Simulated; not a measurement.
# MgPd: random packings, part 2 of 3

Aim: for MgPd, throw the atoms together at random, relax, and see how far above the crystal the cells end.

DFT PBE, scalar-relativistic, plane waves, PAW.

**5. The final cell at tighter settings**

Input file input.yaml:

```yaml
crystal:
  lattice:
    - [5.322869, -1.250468, 0.899037]
    - [-1.217777, 5.342896, 0.877816]
    - [1.049888, 1.068054, 5.26468]
  atoms:
    - { symbol: Mg, position: [0.3799865474, 0.7183317982, 0.8984165818] }
    - { symbol: Mg, position: [0.8772115829, 0.7214055134, 0.3981980014] }
    - { symbol: Mg, position: [0.3772074642, 0.2213999845, 0.3982010941] }
    - { symbol: Mg, position: [0.8799938916, 0.2183360917, 0.8984165439] }
    - { symbol: Pd, position: [0.8769000305, 0.2217292735, 0.3984452871] }
    - { symbol: Pd, position: [0.3803107585, 0.2180019726, 0.8981705076] }
    - { symbol: Pd, position: [0.8802898644, 0.718015717, 0.8981736399] }
    - { symbol: Pd, position: [0.376907045, 0.7217298016, 0.3984416051] }
basis:
  ecutwfc: 420
kpoints:
  mp_grid: { grid: [8, 8, 7] }
hamiltonian:
  xc: pbe
scf:
  occupations: { method: gaussian, width: 0.1 }
  n_extra_bands: 8
output:
  forces: true
  stress: true
  eigenvalues: true
  populations: true
  dos:
    method: { smearing: { sigma: 0.1, scheme: gaussian } }
    projected: true
    de: 0.02
  write_density: true
  write_potential: true
  elf: true
  volumetric_format: npy
```

On the command line:

```bash
$ dft run input.yaml --threads 2 --pin off --max-ram 4096MiB --backend cpu --events-out ev --progress --plain --runs-dir out
```

Standard output:

```text
Warning: at least one further symmetry operation maps every atom of the structure, as the run holds it, onto an atom to within 1.10e-5 (fractional), and is not used: to satisfy it, and what else the atoms miss by up to 2.00e-5, twice crystal.symmetry.tolerance (1.0e-5), an atom would have to move by the tolerance or more, and atoms are only ever moved by less. The run uses 1 unitary operations. The run imposes no operation that its atoms and lattice do not hold. Figures that only the operations left out would make equal are not made equal, and some can differ by far more than the structure misses those operations by: interpolated phonon frequencies and what the tetrahedron methods give by atom among them (crystal.symmetry.tolerance lists what is known). If the more symmetric structure is meant (of a frozen-density pass: in the run whose state it reads), write the positions to more decimals or symmetrise them, or raise the tolerance above 1.33e-5 and check the number of symmetry operations that the run reports. If the atoms are displaced on purpose, the operation is rightly left out
Warning: RAYON_NUM_THREADS=2 ignored (pool sized by the plan → 2); use --threads N
scf.n_extra_bands = 8 over 56 filled bands (N_el = 112.0): the run solves 64 bands
Engine: dft, x86_64-unknown-linux-gnu
Pseudopotentials: kind: paw
Pseudopotential: Mg, paw, valence charge 10, recommended cutoff 420 eV (normal), Mg.paw
Pseudopotential: Pd, paw, valence charge 18, recommended cutoff 420 eV (normal), Pd.paw
Functional definition: PBE
  parameter kappa = 0.804
  parameter beta = 0.06672455060314922
  exchange = pbe_x(kappa = kappa, mu = beta*pi^2/3)
  correlation = pbe_c(beta = beta)
Crystal: 8 atoms, lattice volume = 129.353 Å³
Basis set: ecut = 420 eV, 2509 PW (Γ), exchange–correlation on 80×80×80 points (8 copies of the dense FFT grid, shifted against one another)
Bands: 64, of which v1, the nominal top of the filled ones, is band 56 counted from 1 (55 counted from 0)
Symmetry: 1 space group operations
Space group: P1 (ITA 1), of the structure as read, at distance tolerance 5.1e-5 Å
k-points: 226 of 448 (time reversal used)
Non-local potential: Mg, projectors of the file, l = 0: 3, l = 1: 2, l = 2: 1
Non-local potential: Pd, projectors of the file, l = 0: 2, l = 1: 2, l = 2: 2, l = 3: 1
PAW form: soft (Blöchl's): semilocal exchange-correlation on the pseudo side does not see the compensation charge
PAW one-centre angular grid: Mg, 110 points (default); XC on 64 Gauss nodes
PAW one-centre angular grid: Pd, 590 points (default); XC on 64 Gauss nodes
Initial density: superposition of atomic densities (neutral atoms: chi_scale 0, normalization atom), corrected by the library's trained network
Initial wavefunctions: pseudopotential atomic-orbital guess
Functional: x = pbe(κ = 0.804, μ = 0.2195149727645171), c = pbe(β = 0.06672455060314922)
SCF iter   1: F=—  HF=-35592.388768 eV  |F-HF|=—  |Δ(HF+E_count)|=         —  Δρ=2.11e-3  dr2=3.23e-3  ethr=1.77e-3  ⟨swp⟩=5.6  Hψ=50667  notcnv=0  defer=32
preconditioner: auto → Kerker (q_TF=auto, 2.664 Å⁻¹)  [metal: Δε(μ)=0.005 eV  Ē_g=6.495 eV  σ=0.100 eV  W_gap=0.03  n_scr=42 (ndim 8)  ℏωp=22.6 eV  f_vac=0.000  D(μ)=2.32/eV (n_scr^D=12)]
SCF iter   2: F=—  HF=-35592.388859 eV  |F-HF|=—  |Δ(HF+E_count)|=   9.04e-5  Δρ=1.09e-3  dr2=1.03e-3  ethr=2.88e-6  ⟨swp⟩=2.2  Hψ=24490  notcnv=0  defer=33
SCF iter   3: F=—  HF=-35592.388621 eV  |F-HF|=—  |Δ(HF+E_count)|=   2.37e-4  Δρ=1.85e-4  dr2=5.63e-5  ethr=9.17e-7  ⟨swp⟩=2.0  Hψ=19406  notcnv=0  defer=33
SCF iter   4: F=—  HF=-35592.388604 eV  |F-HF|=—  |Δ(HF+E_count)|=   1.76e-5  Δρ=6.58e-5  dr2=8.45e-6  ethr=5.03e-8  ⟨swp⟩=2.0  Hψ=19181  notcnv=0  defer=33
SCF iter   5: F=—  HF=-35592.388602 eV  |F-HF|=—  |Δ(HF+E_count)|=   2.22e-6  Δρ=1.80e-5  dr2=2.72e-7  ethr=7.54e-9  ⟨swp⟩=2.0  Hψ=19187  notcnv=0  defer=33
SCF iter   6: F=-35592.388602 eV  HF=-35592.388602 eV  |F-HF|=8.79e-9  |Δ(HF+E_count)|=   3.09e-8  Δρ=3.67e-6  dr2=2.01e-8  ethr=8.93e-11  ⟨swp⟩=10.5  Hψ=88086  notcnv=0
SCF 1 converged in 6 iterations: F = -35592.388602 eV  dr2 = 2.01e-8
SCF converged after 6 iterations
Free energy (F): -35592.388602 eV
Harris-Foulkes:  -35592.388602 eV  (|F-HF|=8.79e-9)
Internal energy: -35592.376742 eV  (E = F + TS)
E sigma→0 (E₀):  -35592.382672 eV
Entropy (-TS):   -0.011860 eV (-1.482 meV/atom)
Fermi energy:    13.296667 eV
--- Per-component energies (eV) ---
  E_band       = -2142.942065
  E_kinetic    = 2367.870434
  E_local      = -14200.462801  (includes V_loc(G=0)·N_el)
  E_nonlocal   = 1248.230480
  E_hartree    = 5436.715814
  E_xc         = -794.803164
  E_vxc        = -1001.441020  (∫ρ·V_xc dr)
  E_paw        = -16170.913014  (= ΣΔE_a)
  E_vpaw       = -1430.573865  (= ΣTr[D̂ρ^β])
  E_aug_tail   = 0.000790  (compensation charges beyond the density's cutoff)
  E_ewald      = -13479.015282
  E_smearing   = -0.011860  (= −TS)
  E_closure    = -0.000000  (closes the sum)
  Σ components = -35592.388602   (vs F -35592.388602, Δ=0.00e0)
--- Forces (eV/Å), atoms counted from 1 ---
  atom   1  Mg    -0.00351908     0.00449476     0.00023739
  atom   2  Mg     0.00354761    -0.00460148    -0.00021793
  atom   3  Mg     0.00353150    -0.00451529    -0.00024798
  atom   4  Mg    -0.00341769     0.00464116     0.00024613
  atom   5  Pd     0.00732846    -0.01258490    -0.00199980
  atom   6  Pd    -0.00760097     0.01283474     0.00202679
  atom   7  Pd    -0.00705875     0.01230281     0.00200437
  atom   8  Pd     0.00718939    -0.01257248    -0.00204923
  max |Σ_I F_I| component: 6.83e-7 eV/Å
--- Stress (GPa, compression-positive) ---
       -0.110575       1.064671       0.510319
        1.064671      -0.280792       0.488072
        0.510318       0.488072       0.916281
  P = ⅓ Tr σ = 0.1750 GPa (1.750 kbar)
--- Band table (eV; the first three rows and the last of 226) ---
  k-point 0: bands = ["-71.1003", "-71.0971", "-71.0940", "-71.0940", "-61.8451", "-61.8437", "-61.8423", "-61.8423", "-36.8884", "-36.8884", "-36.8570", "-36.8519", "-36.8499", "-36.8499", "-36.8288", "-36.8223", "-36.8154", "-36.8153", "-36.8136", "-36.8095", "-28.6267", "-28.6267", "-28.6003", "-28.6001", "-28.5985", "-28.5984", "-28.5974", "-28.5957", "-28.5882", "-28.5880", "-28.5850", "-28.5850", "5.7792", "8.5325", "8.5987", "8.5990", "9.2906", "9.3913", "9.4560", "9.7801", "9.7812", "10.4479", "10.4495", "10.5975", "10.5991", "10.8770", "10.8876", "11.0969", "11.3452", "11.3674", "11.7811", "11.9918", "11.9931", "12.6942", "12.8187", "13.0983", "13.1035", "13.3295", "13.3391", "15.3317", "16.1859", "16.1880", "17.7534", "18.5250"]
  k-point 1: bands = ["-71.1001", "-71.0973", "-71.0940", "-71.0939", "-61.8450", "-61.8438", "-61.8423", "-61.8423", "-36.8884", "-36.8882", "-36.8555", "-36.8505", "-36.8484", "-36.8480", "-36.8300", "-36.8238", "-36.8171", "-36.8170", "-36.8135", "-36.8097", "-28.6269", "-28.6268", "-28.6000", "-28.5995", "-28.5979", "-28.5978", "-28.5973", "-28.5958", "-28.5891", "-28.5886", "-28.5858", "-28.5857", "5.9399", "8.5934", "8.6583", "8.6675", "9.3216", "9.3999", "9.4437", "9.8251", "9.8315", "10.3225", "10.3455", "10.4965", "10.5282", "10.8957", "10.9106", "11.0176", "11.3166", "11.3432", "11.3540", "11.6970", "11.7233", "12.0491", "13.2395", "13.3042", "13.3201", "13.4040", "13.4216", "15.9056", "16.5317", "16.5431", "18.2412", "18.7342"]
  k-point 2: bands = ["-71.0997", "-71.0977", "-71.0941", "-71.0938", "-61.8448", "-61.8440", "-61.8424", "-61.8423", "-36.8884", "-36.8879", "-36.8514", "-36.8464", "-36.8438", "-36.8431", "-36.8336", "-36.8278", "-36.8216", "-36.8215", "-36.8130", "-36.8103", "-28.6273", "-28.6272", "-28.5991", "-28.5979", "-28.5972", "-28.5963", "-28.5961", "-28.5960", "-28.5914", "-28.5903", "-28.5878", "-28.5878", "6.4093", "8.5823", "8.8334", "8.8499", "9.3084", "9.4031", "9.6028", "9.9112", "9.9120", "10.0320", "10.0696", "10.3658", "10.4168", "10.7384", "10.8192", "10.9419", "10.9765", "10.9841", "11.2407", "11.2752", "11.2758", "11.2778", "13.3692", "13.4328", "13.6492", "13.6929", "14.1768", "16.4401", "17.5847", "17.5978", "17.6697", "18.0535"]
  k-point 225: bands = ["-71.0987", "-71.0986", "-71.0954", "-71.0925", "-61.8444", "-61.8444", "-61.8430", "-61.8416", "-36.8905", "-36.8850", "-36.8564", "-36.8562", "-36.8482", "-36.8437", "-36.8230", "-36.8228", "-36.8210", "-36.8158", "-36.8115", "-36.8112", "-28.6296", "-28.6270", "-28.6032", "-28.6030", "-28.5987", "-28.5985", "-28.5969", "-28.5969", "-28.5881", "-28.5881", "-28.5867", "-28.5862", "8.2868", "8.2922", "8.6333", "9.1157", "9.1260", "9.3034", "9.5966", "9.6125", "9.6664", "9.6914", "9.8687", "10.0359", "10.3419", "10.4603", "10.4735", "10.6678", "10.8105", "10.8122", "11.2283", "11.4200", "11.4223", "11.8042", "12.0844", "12.7531", "12.7748", "13.5399", "16.4525", "16.6879", "16.7160", "19.3436", "19.8436", "20.4049"]
--- Löwdin populations: 8 sites ---
  site symbol       q [e]
     0     Mg      9.4435
     1     Mg      9.4435
     2     Mg      9.4435
     3     Mg      9.4435
     4     Pd     17.7341
     5     Pd     17.7341
     6     Pd     17.7341
     7     Pd     17.7341
  spilling = 0.029371 (of n_electrons = 112.000000)
```

Wall time 43 s (2 threads of Intel Xeon 6975P-C (Granite Rapids), shared host); peak memory 1.4 GiB.

Site by site:

```
atom  Löwdin electrons
 Mg1              9.44
 Mg2              9.44
 Mg3              9.44
 Mg4              9.44
 Pd5             17.73
 Pd6             17.73
 Pd7             17.73
 Pd8             17.73
```

The Löwdin counts miss 3.29 of the 112 electrons, which the atomic orbitals do not span, so they are no charges.

From dos.tsv and pdos.tsv, broadened by 0.1 eV: states an atom by window (eV from the Fermi level), up to where the solved bands end:

```
from  to  total  Pd 4d  Mg 3s  Pd 4s
  -8  -7  0.022  0.000  0.020  0.001
  -7  -6  0.104  0.003  0.094  0.004
  -6  -5  0.194  0.030  0.144  0.003
  -5  -4  0.713  0.480  0.186  0.001
  -4  -3  1.809  1.683  0.044  0.000
  -3  -2  2.253  2.140  0.061  0.000
  -2  -1  0.613  0.462  0.096  0.000
  -1   0  0.278  0.065  0.061  0.000
   0   1  0.349  0.051  0.032  0.000
   1   2  0.278  0.023  0.020  0.000
   2   3  0.233  0.011  0.008  0.000
   3   4  0.255  0.008  0.011  0.000
```

The projections are the largest ones alone and need not add up to the total; deeper states lie under the table's range.

Density in a lattice plane of the grid's cell (edges 5.54 and 5.47 Å, at 0.218 of the third edge), which holds Mg and Pd.

Values in e/Å³, 12 rows by 12 columns:
```
 0.60  0.16  0.40  3.49 12.30 12.30  3.47  0.40  0.16  0.61 18.08 17.79
 0.93  0.14  0.24  1.20  7.93 10.84  4.33  0.53  0.17  0.18  5.19 11.27
 0.17  0.12  0.15  0.28  1.01  2.21  1.21  0.35  0.17  0.14  0.17  0.29
 0.13  0.11  0.12  0.15  0.23  0.32  0.29  0.20  0.18  0.20  0.21  0.17
 0.21  0.13  0.11  0.13  0.17  0.16  0.15  0.16  0.26  0.60  0.90  0.51
 0.67  0.20  0.13  0.39  3.23  1.06  0.14  0.17  0.44  2.74  7.32  4.44
 3.02  0.37  0.15  0.77 19.40 16.62  0.48  0.16  0.44  4.03 12.60 12.04
 3.75  0.47  0.17  0.19  5.59 10.51  0.74  0.14  0.25  1.35  8.18 10.50
 1.07  0.32  0.16  0.13  0.17  0.28  0.16  0.12  0.15  0.30  1.03  2.09
 0.28  0.19  0.17  0.19  0.21  0.17  0.13  0.11  0.12  0.15  0.23  0.32
 0.15  0.16  0.24  0.55  0.86  0.52  0.21  0.13  0.11  0.13  0.16  0.16
 0.14  0.16  0.40  2.36  6.98  4.59  0.72  0.20  0.13  0.33  2.98  1.14
```
Columns run along the first of these edges and rows up along the second, over one cell in 12 and 12 even steps from the bottom left corner. Atoms in the plane (fractional): Mg at (0.38, 0.40), Mg at (0.88, 0.90), Pd at (0.88, 0.40), Pd at (0.38, 0.90).

ELF in the same plane.

Ten even steps from '0' (0.05) to '9' (0.54):
```
103446997689854420376565
402446996459974420275347
401444798678974441057557
201444579999864443013665
002454346888643345410010
124555444454433444543111
455555444444444444444444
455542111234444433345444
345420011101354434678864
534410257640034446899998
854410476565003447997689
964420375357302446996469
974430056557401445898679
864443014665201444579999
643445310010002444346887
433445543111124555444454
444444444444455555444444
554433344444455543111234
355434578765344430001101
024445899998534420157641
```
Columns run along the first of these edges and rows up along the second, over one cell in 24 and 20 even steps from the bottom left corner. Atoms in the plane (fractional): Mg at (0.38, 0.40), Mg at (0.88, 0.90), Pd at (0.88, 0.40), Pd at (0.38, 0.90).

Both are smooth fields of the valence electrons: close to the nuclei they are not physical.

In this step's main run the largest force is 0.02 eV/Å and the pressure 0.2 GPa.

Local order, counting as bonded all pairs within 1.3 times the summed covalent radii:

```csv
atom → neighbour,mean count,mean length (Å),spread (Å)
Mg → Mg,6.00,3.19,0.11
Mg → Pd,8.00,2.76,0.02
Pd → Mg,8.00,2.76,0.02
Pd → Pd,6.00,3.19,0.11
```

Coordination numbers: Mg 14-fold × 4; Pd 14-fold × 4.

```
energy over the crystal (meV/atom) : 2
volume over the crystal's (ratio)  : 1.000
gap on the mesh (eV)               : 0.00
```

**6. Cell: atoms packed at random at 1.16 times the crystal's volume**

4 Mg, 4 Pd were thrown into a skewed cell at random, at 1.16 times a reference volume of the solid, and pushed apart as soft spheres.

The cell holds 4 Mg, 4 Pd: a = 4.947 Å, b = 5.783 Å, c = 5.314 Å, α = 80.90°, β = 91.43°, γ = 89.74°.

**7. Relaxing on a coarse mesh**

Cell and atoms move without symmetry, on a coarse mesh with loose thresholds.

Input file input.yaml:

```yaml
crystal:
  lattice:
    - [4.946739, 0.014567, -0.064888]
    - [0.014567, 5.765765, 0.439421]
    - [-0.064888, 0.439421, 5.295841]
  atoms:
    - { symbol: Mg, position: [0.8186138741, 0.2368890675, 0.7307900025] }
    - { symbol: Mg, position: [0.2781165127, 0.1737906833, 0.4298174143] }
    - { symbol: Mg, position: [0.7649604042, 0.9427480832, 0.2127413805] }
    - { symbol: Mg, position: [0.7268545936, 0.7392400682, 0.728921039] }
    - { symbol: Pd, position: [0.3482343545, 0.3998777265, 0.9298850795] }
    - { symbol: Pd, position: [0.2283572753, 0.8956046295, 0.9326066678] }
    - { symbol: Pd, position: [0.8529591277, 0.4575652084, 0.1960669387] }
    - { symbol: Pd, position: [0.2484328752, 0.6860457818, 0.4512275447] }
  symmetry: { detect: false }
basis:
  ecutwfc: 420
kpoints:
  mp_grid: { grid: [3, 2, 3], shift: [0.0, 0.5, 0.0] }
hamiltonian:
  xc: pbe
scf:
  occupations: { method: gaussian, width: 0.1 }
  lower_state_search: "off"
output:
  forces: true
  stress: true
  eigenvalues: true
relax:
  adjacent_minimum: "off"
  f_tol: 0.04
  max_steps: 70
  cell: { stress_tol: 0.3 }
```

On the command line:

```bash
$ dft run input.yaml --threads 2 --pin off --max-ram 4096MiB --backend cpu --events-out ev --progress --plain --runs-dir out
```

Standard output (excerpt; [...] marks lines left out):

```text
Warning: RAYON_NUM_THREADS=2 ignored (pool sized by the plan → 2); use --threads N
[...]
[... 4 set-up lines as earlier in the session ...]
[...]
Crystal: 8 atoms, lattice volume = 150.065 Å³
[...]
relax step  16: F+E_penalty+E_count = -35591.29970648 eV  Δ(F+E_penalty+E_count) = -7.033e-2 eV  max|allowed force component| = 6.833e-2 eV/Å  Δτ_max = 0.0336 Å  P = +1.077 GPa  Ω = 131.872 Å³  energy of the carried Pulay correction = +5.260e-5 eV  (6 SCF iters, dr2 threshold 8.00e-7 eV, accepted)
```

[end of part 2 of 3]
